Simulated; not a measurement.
# HfZr2S6: a closer look at a trial structure

The task, for HfZr2S6: see whether it has a gap, which orbitals make up the states near it and how charge is shared, locate the band edges and the effective masses and see how the gap depends on the functional.

Method: DFT PBE, scalar-relativistic, plane waves, PAW, unless a step names another level.

**1. The starting structure**

Symmetry: P-31m, No. 162, trigonal system. The conventional cell has a = 6.364 Å, b = 6.364 Å, c = 6.776 Å, α = 90.00°, β = 90.00°, γ = 120.00°. Around Zr (site symmetry 32) lie 6 S at 2.57 Å. Hf (site symmetry -3m) has 6 S at 2.56 Å as nearest neighbours. S (site symmetry m) is surrounded by 1 Hf at 2.56 Å and 2 Zr at 2.57 Å.

Coordinates:

```
CELL_PARAMETERS angstrom
6.36372 0.00000 0.00000
-3.18186 5.51115 0.00000
0.00000 0.00000 6.77641
ATOMIC_POSITIONS crystal
Zr 0.66667 0.33333 0.00000
Zr 0.33333 0.66667 0.00000
Hf 0.00000 0.00000 0.00000
S 0.33102 0.33102 0.78636
S 0.00000 0.66898 0.78636
S 0.66898 0.00000 0.78636
S 0.00000 0.33102 0.21364
S 0.66898 0.66898 0.21364
S 0.33102 0.00000 0.21364
```

The cell was relaxed beforehand at this level, from a generated guess; it is a trial structure. At a tolerance of 0.02 Å it has space group P-31m (No. 162); it has 26.41 Å³/atom, an uncorrected energy of -1.57 eV/atom over the elements.

**2. Electronic structure at the relaxed geometry**

The input, input.yaml:

```yaml
crystal:
  lattice:
    - [6.3637224761, 0.0, 0.0]
    - [-3.1818612381, 5.511145327, 0.0]
    - [0.0, 0.0, 6.7764077087]
  atoms:
    - { symbol: Zr, position: [0.6666666667, 0.3333333333, 0.0] }
    - { symbol: Zr, position: [0.3333333333, 0.6666666667, 0.0] }
    - { symbol: Hf, position: [0.0, 0.0, 0.0] }
    - { symbol: S, position: [0.3310232128, 0.3310232128, 0.7863637048] }
    - { symbol: S, position: [0.0, 0.6689767872, 0.7863637048] }
    - { symbol: S, position: [0.6689767872, 0.0, 0.7863637048] }
    - { symbol: S, position: [0.0, 0.3310232128, 0.2136362952] }
    - { symbol: S, position: [0.6689767872, 0.6689767872, 0.2136362952] }
    - { symbol: S, position: [0.3310232128, 0.0, 0.2136362952] }
basis:
  ecutwfc: 420
kpoints:
  mp_grid: { grid: [6, 6, 4] }
  band_path:
    path:
      - [[0.0, 0.0, 0.0], [0.5, 0.0, 0.0], [0.33333333, 0.33333333, 0.0], [0.0, 0.0, 0.0], [0.0, 0.0, 0.5], [0.5, 0.0, 0.5], [0.33333333, 0.33333333, 0.5], [0.0, 0.0, 0.5]]
      - [[0.5, 0.0, 0.5], [0.5, 0.0, 0.0]]
      - [[0.33333333, 0.33333333, 0.5], [0.33333333, 0.33333333, 0.0], [0.33333333, 0.33333333, -0.5]]
    npoints: 14
hamiltonian:
  xc: pbe
scf:
  occupations: { method: gaussian, width: 0.02 }
  n_extra_bands: 22
output:
  forces: true
  stress: true
  eigenvalues: true
  populations: true
  dos: { projected: true, de: 0.02, nscf_kmesh: { grid: [9, 9, 6] } }
  bader: true
  write_density: true
  write_potential: true
  elf: true
  volumetric_format: npy
```

On the command line:

```
dft run input.yaml --threads 1 --pin off --max-ram 2560MiB --backend cpu --events-out ev --progress --plain --runs-dir out
```

Standard output:

```text
Warning: RAYON_NUM_THREADS=1 ignored (pool sized by the plan → 1); use --threads N
scf.n_extra_bands = 22 over 43 filled bands (N_el = 86.0): the run solves 65 bands
Engine: dft, x86_64-unknown-linux-gnu
Pseudopotentials: kind: paw
Pseudopotential: Zr, paw, valence charge 12, recommended cutoff 420 eV (normal), Zr.paw
Pseudopotential: Hf, paw, valence charge 26, recommended cutoff 420 eV (normal), Hf.paw
Pseudopotential: S, paw, valence charge 6, recommended cutoff 420 eV (normal), S.paw
Functional definition: PBE
  parameter kappa = 0.804
  parameter beta = 0.06672455060314922
  exchange = pbe_x(kappa = kappa, mu = beta*pi^2/3)
  correlation = pbe_c(beta = beta)
Crystal: 9 atoms, lattice volume = 237.658 Å³
Basis set: ecut = 420 eV, 4667 PW (Γ), exchange–correlation on 90×90×96 points (8 copies of the dense FFT grid, shifted against one another)
Bands: 65, of which v1, the nominal top of the filled ones, is band 43 counted from 1 (42 counted from 0)
Symmetry: 12 space group operations
Space group: P-31m (ITA 162), of the structure as read, at distance tolerance 6.2e-5 Å
k-points: 24 of 144
Non-local potential: Zr, projectors of the file, l = 0: 3, l = 1: 2, l = 2: 2, l = 3: 2
Non-local potential: Hf, projectors of the file, l = 0: 3, l = 1: 2, l = 2: 2, l = 3: 3
Non-local potential: S, projectors of the file, l = 0: 2, l = 1: 2, l = 2: 2
PAW form: soft (Blöchl's): semilocal exchange-correlation on the pseudo side does not see the compensation charge
PAW one-centre angular grid: Zr, 590 points (default); XC on 64 Gauss nodes
PAW one-centre angular grid: Hf, 590 points (default); XC on 64 Gauss nodes
PAW one-centre angular grid: S, 110 points (default); XC on 64 Gauss nodes
Initial density: superposition of atomic densities (neutral atoms: chi_scale 0, normalization atom), corrected by the library's trained network
Initial wavefunctions: pseudopotential atomic-orbital guess
Functional: x = pbe(κ = 0.804, μ = 0.2195149727645171), c = pbe(β = 0.06672455060314922)
SCF iter   1: F=—  HF=-29515.519063 eV  |F-HF|=—  |Δ(HF+E_count)|=         —  Δρ=1.32e-3  dr2=3.88e-3  ethr=1.77e-3  ⟨swp⟩=6.0  Hψ=5885  notcnv=0  defer=144
preconditioner: auto → Resta (q_TF=auto, 2.303 Å⁻¹)  ε∞=3.8  [insulator: Δε(μ)=1.154 eV  Ē_g=11.274 eV  σ=0.020 eV  W_gap=1.00  n_scr=58 (ndim 8)  ℏωp=19.0 eV  f_vac=0.174  D(μ)=0.00/eV (n_scr^D=0)  ε∞_Penn≈3.8]
SCF iter   2: F=—  HF=-29515.516530 eV  |F-HF|=—  |Δ(HF+E_count)|=   2.53e-3  Δρ=7.43e-4  dr2=9.30e-4  ethr=4.51e-6  ⟨swp⟩=2.0  Hψ=2843  notcnv=0  defer=317
SCF iter   3: F=—  HF=-29515.517227 eV  |F-HF|=—  |Δ(HF+E_count)|=   6.97e-4  Δρ=2.14e-4  dr2=3.60e-4  ethr=1.08e-6  ⟨swp⟩=2.0  Hψ=1909  notcnv=0  defer=317
SCF iter   4: F=—  HF=-29515.517228 eV  |F-HF|=—  |Δ(HF+E_count)|=   8.46e-7  Δρ=6.15e-5  dr2=2.20e-5  ethr=4.19e-7  ⟨swp⟩=2.0  Hψ=1750  notcnv=0  defer=317
SCF iter   5: F=—  HF=-29515.517064 eV  |F-HF|=—  |Δ(HF+E_count)|=   1.64e-4  Δρ=3.96e-5  dr2=5.64e-6  ethr=2.56e-8  ⟨swp⟩=2.0  Hψ=2258  notcnv=0  defer=317
SCF iter   6: F=—  HF=-29515.517071 eV  |F-HF|=—  |Δ(HF+E_count)|=   6.21e-6  Δρ=1.74e-5  dr2=1.27e-6  ethr=6.55e-9  ⟨swp⟩=2.0  Hψ=2268  notcnv=0  defer=317
SCF iter   7: F=—  HF=-29515.517071 eV  |F-HF|=—  |Δ(HF+E_count)|=   4.17e-7  Δρ=6.95e-6  dr2=1.86e-7  ethr=1.48e-9  ⟨swp⟩=2.0  Hψ=2184  notcnv=0  defer=317
SCF iter   8: F=-29515.517071 eV  HF=-29515.517071 eV  |F-HF|=1.63e-8  |Δ(HF+E_count)|=   1.51e-7  Δρ=1.98e-6  dr2=1.72e-8  ethr=1.16e-10  ⟨swp⟩=18.3  Hψ=11178  notcnv=0
SCF 1 converged in 8 iterations: F = -29515.517071 eV  dr2 = 1.72e-8
NSCF: frozen V_eff on 143 k-points
NSCF: frozen V_eff on 62 k-points
SCF converged after 8 iterations
Free energy (F): -29515.517071 eV
Harris-Foulkes:  -29515.517071 eV  (|F-HF|=1.63e-8)
Internal energy: -29515.517071 eV  (E = F + TS)
E sigma→0 (E₀):  -29515.517071 eV
Fermi energy:    6.131879 eV
--- Per-component energies (eV) ---
  E_band       = -731.301026
  E_kinetic    = 1724.292930
  E_local      = -13135.645513  (includes V_loc(G=0)·N_el)
  E_nonlocal   = -918.031761
  E_hartree    = 5766.765212
  E_xc         = -1206.481052
  E_vxc        = -1172.801643  (∫ρ·V_xc dr)
  E_paw        = -16434.729409  (= ΣΔE_a)
  E_vpaw       = 1237.356388  (= ΣTr[D̂ρ^β])
  E_aug_tail   = 0.000056  (compensation charges beyond the density's cutoff)
  E_ewald      = -5311.687534
  E_smearing   = -0.000000  (= −TS)
  E_closure    = -0.000000  (closes the sum)
  Σ components = -29515.517071   (vs F -29515.517071, Δ=0.00e0)
--- Forces (eV/Å), atoms counted from 1 ---
  atom   1  Zr     0.00000000     0.00000000     0.00000000
  atom   2  Zr    -0.00000000    -0.00000000     0.00000000
  atom   3  Hf    -0.00000000    -0.00000000     0.00000000
  atom   4  S     -0.00026956    -0.00046690    -0.00053693
  atom   5  S     -0.00026956     0.00046690    -0.00053693
  atom   6  S      0.00053913     0.00000000    -0.00053693
  atom   7  S      0.00026956    -0.00046690     0.00053693
  atom   8  S      0.00026956     0.00046690     0.00053693
  atom   9  S     -0.00053913    -0.00000000     0.00053693
  max |Σ_I F_I| component: 1.17e-18 eV/Å
--- Stress (GPa, compression-positive) ---
       -0.003241       0.000000      -0.000000
        0.000000      -0.003241      -0.000000
        0.000000       0.000000       0.011851
  P = ⅓ Tr σ = 0.0018 GPa (0.018 kbar)
--- Band table (eV; the first three rows and the last of 24) ---
  k-point 0: bands = ["-56.3249", "-43.3681", "-43.3544", "-24.9788", "-24.9788", "-24.9774", "-21.4539", "-21.4539", "-21.4069", "-21.3654", "-21.3369", "-21.3369", "-6.9679", "-6.3260", "-6.3229", "-6.3229", "-6.2843", "-6.2705", "-6.2705", "-6.2681", "-5.6947", "-5.6947", "-5.6644", "-5.6644", "-5.6204", "1.5536", "2.0890", "2.2945", "2.2945", "2.3664", "2.3664", "2.4731", "2.9422", "2.9422", "3.6952", "3.6952", "3.7613", "3.7613", "3.9396", "4.0985", "5.1358", "5.5521", "5.5521", "7.3339", "7.3339", "7.8874", "7.9000", "8.4204", "8.7609", "8.7609", "9.1123", "9.1123", "10.6964", "10.6964", "10.7162", "10.7162", "11.0069", "11.3177", "11.3177", "11.6788", "13.2794", "13.6283", "15.1284", "15.1284", "15.3113"]
  k-point 1: bands = ["-56.3249", "-43.3681", "-43.3544", "-24.9788", "-24.9788", "-24.9774", "-21.4539", "-21.4539", "-21.4069", "-21.3654", "-21.3369", "-21.3369", "-6.9465", "-6.3285", "-6.3229", "-6.3229", "-6.2843", "-6.2705", "-6.2705", "-6.2681", "-5.6954", "-5.6954", "-5.6641", "-5.6641", "-5.6544", "1.7018", "2.1365", "2.2724", "2.2724", "2.3475", "2.3475", "2.5100", "2.9448", "2.9448", "3.7397", "3.7397", "3.7977", "3.7977", "3.8771", "4.0354", "4.7595", "5.5418", "5.5418", "7.3303", "7.3303", "7.9170", "7.9661", "8.5180", "8.6984", "8.6984", "9.0390", "9.0390", "10.7708", "10.7708", "10.8302", "10.8302", "11.4377", "11.4377", "11.4868", "11.7586", "13.5139", "13.7918", "14.5881", "14.5881", "14.5993"]
  k-point 2: bands = ["-56.3249", "-43.3681", "-43.3544", "-24.9788", "-24.9788", "-24.9774", "-21.4539", "-21.4539", "-21.4069", "-21.3654", "-21.3369", "-21.3369", "-6.9239", "-6.3315", "-6.3229", "-6.3229", "-6.2843", "-6.2705", "-6.2705", "-6.2681", "-5.6960", "-5.6960", "-5.6890", "-5.6639", "-5.6639", "1.8622", "2.2049", "2.2514", "2.2514", "2.3295", "2.3295", "2.5498", "2.9474", "2.9474", "3.7834", "3.7834", "3.8131", "3.8337", "3.8337", "3.9699", "4.3879", "5.5315", "5.5315", "7.3266", "7.3266", "7.9336", "8.0192", "8.5959", "8.6381", "8.6381", "8.9724", "8.9724", "10.8263", "10.8263", "10.9618", "10.9618", "11.5788", "11.5788", "11.7529", "12.5393", "13.3122", "14.0028", "14.0476", "14.1446", "14.1446"]
  k-point 23: bands = ["-56.3249", "-43.3613", "-43.3613", "-24.9786", "-24.9786", "-24.9773", "-21.4712", "-21.3980", "-21.3980", "-21.3836", "-21.3836", "-21.3214", "-6.3521", "-6.3472", "-6.3472", "-6.2846", "-6.2705", "-6.2705", "-6.2678", "-6.2032", "-6.0570", "-6.0570", "-5.6935", "-5.6935", "-5.6750", "1.6367", "1.9088", "1.9088", "2.4227", "2.5680", "2.5680", "3.1833", "3.1833", "3.1990", "3.2172", "3.2267", "3.2267", "4.5788", "4.5788", "4.5949", "4.8748", "4.9052", "4.9052", "6.8159", "6.9390", "6.9390", "8.6838", "8.8628", "8.8628", "9.2626", "9.2626", "9.4446", "10.4877", "10.5988", "10.5988", "10.7879", "11.2888", "11.2888", "12.5299", "12.7711", "12.7711", "12.8567", "13.2808", "13.2808", "14.5725"]
--- Löwdin populations: 9 sites ---
  site symbol       q [e]
     0     Zr     11.1670
     1     Zr     11.1670
     2     Hf     25.2326
     3      S      6.3363
     4      S      6.3363
     5      S      6.3363
     6      S      6.3363
     7      S      6.3363
     8      S      6.3363
  spilling = 0.004836 (of n_electrons = 86.000000)
--- Bader charges: 9 sites ---
  site symbol  charge [e]  shift [e]
     0     Zr      2.0932     0.0011
     1     Zr      2.0932     0.0011
     2     Hf      2.1394     0.0007
     3      S     -1.0543     0.0005
     4      S     -1.0543     0.0005
     5      S     -1.0543     0.0005
     6      S     -1.0543     0.0005
     7      S     -1.0543     0.0005
     8      S     -1.0543     0.0005
  estimated error of the sums over rays = 8.0e-4 e
```

Wall time 3.9 min (1 thread of Intel Xeon Platinum 8259CL at 2.50GHz (Skylake/Cascade Lake), shared host); peak memory 1.3 GiB.

By site:

| atom | Löwdin electrons | Bader charge (e) | Bader volume (Å³) |
| --- | --- | --- | --- |
| Zr1 | 11.17 | +2.09 | 12.7 |
| Zr2 | 11.17 | +2.09 | 12.7 |
| Hf3 | 25.23 | +2.14 | 12.6 |
| S4 | 6.34 | -1.05 | 32.2 |
| S5 | 6.34 | -1.05 | 32.2 |
| S6 | 6.34 | -1.05 | 32.2 |
| S7 | 6.34 | -1.05 | 32.2 |
| S8 | 6.34 | -1.05 | 32.2 |
| S9 | 6.34 | -1.05 | 32.2 |

The Löwdin counts miss 0.42 of the 86 electrons, which the atomic orbitals do not span, so they are no charges.

From bands.tsv, the levels nearest the gap at the path's corners, in eV from the valence-band top:

```tsv
point	band 40	band 41	band 42	band 43	band 44	band 45	band 46	band 47
Γ	-1.45	-0.42	0.00	0.00	1.78	1.78	2.34	2.35
M	-1.33	-1.00	-0.43	-0.41	1.26	2.05	2.24	2.42
K	-0.98	-0.79	-0.77	-0.77	1.33	1.46	1.46	3.13
Γ	-1.45	-0.42	0.00	0.00	1.78	1.78	2.34	2.35
A	-1.58	-1.16	-0.02	-0.02	1.77	1.77	2.38	2.47
L	-1.00	-0.95	-0.57	-0.54	1.16	2.13	2.25	2.33
H	-0.96	-0.81	-0.77	-0.77	1.25	1.39	1.39	3.14
A	-1.58	-1.16	-0.02	-0.02	1.77	1.77	2.38	2.47
L	-1.00	-0.95	-0.57	-0.54	1.16	2.13	2.25	2.33
M	-1.33	-1.00	-0.43	-0.41	1.26	2.05	2.24	2.42
H	-0.96	-0.81	-0.77	-0.77	1.25	1.39	1.39	3.14
K	-0.98	-0.79	-0.77	-0.77	1.33	1.46	1.46	3.13
H2	-0.96	-0.81	-0.77	-0.77	1.25	1.39	1.39	3.14
```

Highest filled and lowest empty level along the path:

```
distance (1/Å)  highest filled (eV)  lowest empty (eV)
          0.00                 0.00               1.78
          0.16                -0.21               1.90
          0.33                -0.18               1.83
          0.49                -0.28               1.35
          0.62                -0.42               1.27
          0.71                -0.50               1.29
          0.81                -0.63               1.33
          0.90                -0.77               1.33
          1.09                -0.31               1.58
          1.28                -0.20               1.81
          1.46                -0.07               1.82
          1.62                 0.00               1.78
          1.76                -0.01               1.78
          1.89                -0.02               1.78
          2.02                -0.02               1.77
          2.18                -0.23               1.88
          2.35                -0.62               1.71
          2.51                -0.50               1.25
          2.64                -0.55               1.16
          2.73                -0.60               1.19
          2.83                -0.68               1.24
          2.92                -0.77               1.25
          3.11                -0.54               1.51
          3.30                -0.47               1.79
          3.48                -0.09               1.81
          3.61                -0.54               1.16
          3.74                -0.50               1.19
          3.88                -0.44               1.24
          4.01                -0.41               1.26
          4.11                -0.82               1.26
          4.24                -0.88               1.30
          4.37                -0.86               1.33
          4.51                -0.77               1.33
          4.64                -0.68               1.30
          4.77                -0.65               1.25
          4.90                -0.71               1.24
```

Counts of states by energy window (eV from the valence-band top), total and by projection:

| from | to | total | Zr 4d | Hf 5d | S 3p |
| --- | --- | --- | --- | --- | --- |
| -4 | -3 | 8.42 | 1.25 | 0.69 | 5.72 |
| -3 | -2 | 11.99 | 2.15 | 1.03 | 8.29 |
| -2 | -1 | 8.41 | 0.72 | 0.33 | 6.96 |
| -1 | 0 | 5.62 | 0.24 | 0.10 | 5.13 |
| 0 | 1 | 0.01 | 0.00 | 0.00 | 0.01 |
| 1 | 2 | 4.44 | 2.66 | 0.68 | 0.82 |
| 2 | 3 | 5.10 | 2.98 | 0.85 | 1.04 |
| 3 | 4 | 8.45 | 3.89 | 2.94 | 1.21 |
| 4 | 5 | 3.38 | 1.55 | 0.28 | 0.97 |
| 5 | 6 | 5.71 | 2.05 | 0.91 | 1.75 |
| 6 | 7 | 5.07 | 0.58 | 0.96 | 0.85 |

A further 52 or so states lie below the table's range.

Density in a lattice plane of the grid's cell (edges 6.36 and 6.78 Å, at 0.000 of the third edge), which holds Hf and S.

Values in e/Å³, 12 rows by 12 columns:
```
 9.28  2.97  0.22  0.08  0.07  0.09  0.22  0.54  0.74  0.59  0.47  3.08
 0.32  0.20  0.11  0.07  0.04  0.09  0.37  1.07  0.68  1.18  0.53  0.26
 0.06  0.07  0.07  0.04  0.03  0.07  0.34  1.04  0.58  1.13  0.43  0.11
 0.02  0.03  0.03  0.02  0.01  0.03  0.14  0.51  0.81  0.54  0.16  0.04
 0.01  0.01  0.01  0.01  0.01  0.01  0.03  0.08  0.12  0.09  0.03  0.01
 0.00  0.00  0.01  0.01  0.02  0.01  0.01  0.01  0.02  0.01  0.01  0.00
 0.01  0.01  0.03  0.09  0.12  0.08  0.03  0.01  0.01  0.01  0.01  0.01
 0.02  0.04  0.16  0.54  0.81  0.51  0.14  0.03  0.01  0.02  0.03  0.03
 0.06  0.11  0.43  1.13  0.58  1.04  0.34  0.07  0.03  0.04  0.07  0.07
 0.32  0.26  0.53  1.18  0.68  1.07  0.37  0.09  0.04  0.07  0.11  0.20
 9.28  3.08  0.47  0.59  0.74  0.54  0.22  0.09  0.07  0.08  0.22  2.97
35.47 11.07  0.53  0.17  0.18  0.16  0.14  0.16  0.18  0.17  0.53 11.07
```
Columns run along the first of these edges and rows up along the second, over one cell in 12 and 12 even steps from the bottom left corner. Atoms in the plane (fractional): Hf at (0.00, 0.00), S at (0.67, 0.79), S at (0.33, 0.21).

ELF in the same plane.

Ten even steps from '0' (0.00) to '9' (0.92):
```
9973001211236777752489
7641000001368888885247
2100000001588854798411
0001100001588610489720
0001000001589732699731
0000000000489999999730
0000000000368999998510
0000000000136899875200
0000000000002456531000
0000000000000000000000
0000135654200000000000
0002578998631000000000
0015899999863000000000
0037999999984000000000
0137996237985100000100
0027984016885100001100
2114897458885100000001
7742588888863100000146
9984257777632112100379
8884124554222455421488
```
Columns run along the first of these edges and rows up along the second, over one cell in 22 and 20 even steps from the bottom left corner. Atoms in the plane (fractional): Hf at (0.00, 0.00), S at (0.67, 0.79), S at (0.33, 0.21).

Both are smooth fields of the valence electrons: close to the nuclei they are not physical.

Outside the cores ELF peaks at 0.92 beside S, off the lines to its neighbours, 0.9 Å from S.

**3. Band edges anywhere in the zone**

The input, input.yaml:

```yaml
crystal:
  lattice:
    - [6.3637224761, 0.0, 0.0]
    - [-3.1818612381, 5.511145327, 0.0]
    - [0.0, 0.0, 6.7764077087]
  atoms:
    - { symbol: Zr, position: [0.6666666667, 0.3333333333, 0.0] }
    - { symbol: Zr, position: [0.3333333333, 0.6666666667, 0.0] }
    - { symbol: Hf, position: [0.0, 0.0, 0.0] }
    - { symbol: S, position: [0.3310232128, 0.3310232128, 0.7863637048] }
    - { symbol: S, position: [0.0, 0.6689767872, 0.7863637048] }
    - { symbol: S, position: [0.6689767872, 0.0, 0.7863637048] }
    - { symbol: S, position: [0.0, 0.3310232128, 0.2136362952] }
    - { symbol: S, position: [0.6689767872, 0.6689767872, 0.2136362952] }
    - { symbol: S, position: [0.3310232128, 0.0, 0.2136362952] }
basis:
  ecutwfc: 420
kpoints:
  mp_grid: { grid: [6, 6, 4] }
  band_path: { path: [VBM, CBM], npoints: 2 }
hamiltonian:
  xc: pbe
scf:
  occupations: { method: gaussian, width: 0.02 }
output:
  forces: false
  stress: false
  eigenvalues: true
checkpoint:
  read: start.run
  write: ck
  compress: false
  write_wavefunctions: false
  write_every: 100000
```

On the command line:

```
dft run input.yaml --threads 1 --pin off --max-ram 2560MiB --backend cpu --events-out ev --progress --plain --runs-dir out
```

Standard output, shortened:

```text
Warning: checkpoint.read: basis.xc_grid differs: saved 2, current 1 (points along each axis for each point of the dense box; where the key is left out runs that use forces, runs that use the stress, dielectric runs by a finite field, finite-displacement phonons, runs of [...]
Warning: RAYON_NUM_THREADS=1 ignored (pool sized by the plan → 1); use --threads N
[...]
Pseudopotentials: kind: paw
Pseudopotential: Zr, paw, valence charge 12, recommended cutoff 420 eV (normal), Zr.paw
Pseudopotential: Hf, paw, valence charge 26, recommended cutoff 420 eV (normal), Hf.paw
Pseudopotential: S, paw, valence charge 6, recommended cutoff 420 eV (normal), S.paw
Functional definition: PBE
[...]
Crystal: 9 atoms, lattice volume = 237.658 Å³
Basis set: ecut = 420 eV, 4667 PW (Γ)
Bands: 52, of which v1, the nominal top of the filled ones, is band 43 counted from 1 (42 counted from 0)
Symmetry: 12 space group operations
Space group: P-31m (ITA 162), of the structure as read, at distance tolerance 6.2e-5 Å
k-points: 24 of 144
[...]
SCF iter   1: F=—  HF=-29515.517225 eV  |F-HF|=—  |Δ(HF+E_count)|=         —  Δρ=2.40e-6  dr2=2.32e-8  ethr=7.03e-8  ⟨swp⟩=4.0  Hψ=8745  notcnv=0
[...]
SCF iter   2: F=-29515.517224 eV  HF=-29515.517224 eV  |F-HF|=9.48e-9  |Δ(HF+E_count)|=   8.47e-8  Δρ=1.78e-6  dr2=1.30e-8  ethr=2.69e-11  ⟨swp⟩=6.5  Hψ=4089  notcnv=0
[...]
NSCF: frozen V_eff on 34 k-points
NSCF: frozen V_eff on 34 k-points
NSCF: frozen V_eff on 34 k-points
NSCF: frozen V_eff on 34 k-points
NSCF: frozen V_eff on 23 k-points
NSCF: frozen V_eff on 10 k-points
NSCF: frozen V_eff on 20 k-points
NSCF: frozen V_eff on 18 k-points
NSCF: frozen V_eff on 10 k-points
NSCF: frozen V_eff on 5 k-points
NSCF: frozen V_eff on 3 k-points
SCF converged after 2 iterations
Free energy (F): -29515.517224 eV
[...]
E sigma→0 (E₀):  -29515.517224 eV
Fermi energy:    6.131870 eV
[...]
--- Band table (eV; the first three rows and the last of 24) ---
[...]
```

Run time: 60 s. Hardware: 1 thread of Intel Xeon Platinum 8259CL at 2.50GHz (Skylake/Cascade Lake), shared host; peak memory 0.63 GiB.

start.run is the saved state of the run that this one goes on from.

(Continued in part 2 of 2.)
